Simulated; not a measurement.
TaTi3: equation of state with PBEsol

Crystal: TaTi3.

```xyz
4
Lattice="0.0000 3.2665 3.2665 3.2665 0.0000 3.2665 3.2665 3.2665 0.0000" Properties=species:S:1:pos:R:3 pbc="T T T"
Ta    0.0000    0.0000    0.0000
Ti    3.2665    3.2665    3.2665
Ti    4.8998    4.8998    4.8998
Ti    1.6333    1.6333    1.6333
```

The cell comes from a database or a generator and needn't be the stable form of this composition.

```json
{
  "Program": "unnamed code",
  "Task": "equation of state",
  "Functional": "PBEsol",
  "Potentials or basis": "all-electron LAPW, scalar-relativistic",
  "Basis error allowed": "0.001 eV/atom",
  "k mesh": "7 × 7 × 7",
  "Occupations": "fermi-dirac, width 0.05 eV",
  "Spin": "no spin polarisation"
}
```

```
Equilibrium volume                      : 16.73 Å³/atom
Bulk modulus                            : 133 GPa
Pressure derivative of the bulk modulus : 3.2
```

Energy against volume, from the lowest point:
| volume (Å³/atom) | energy (meV/atom) |
| --- | --- |
| 16.382 | 3.09 |
| 16.730 | 0.00 |
| 17.079 | 2.93 |
| 17.427 | 11.39 |
| 17.776 | 24.93 |
| 18.124 | 43.13 |
| 18.473 | 65.57 |

All runs of the series together: 75 s on 2 threads of Arm Neoverse V2 (shared host).

Spin-orbit coupling is left out, which matters for the levels of Ta.
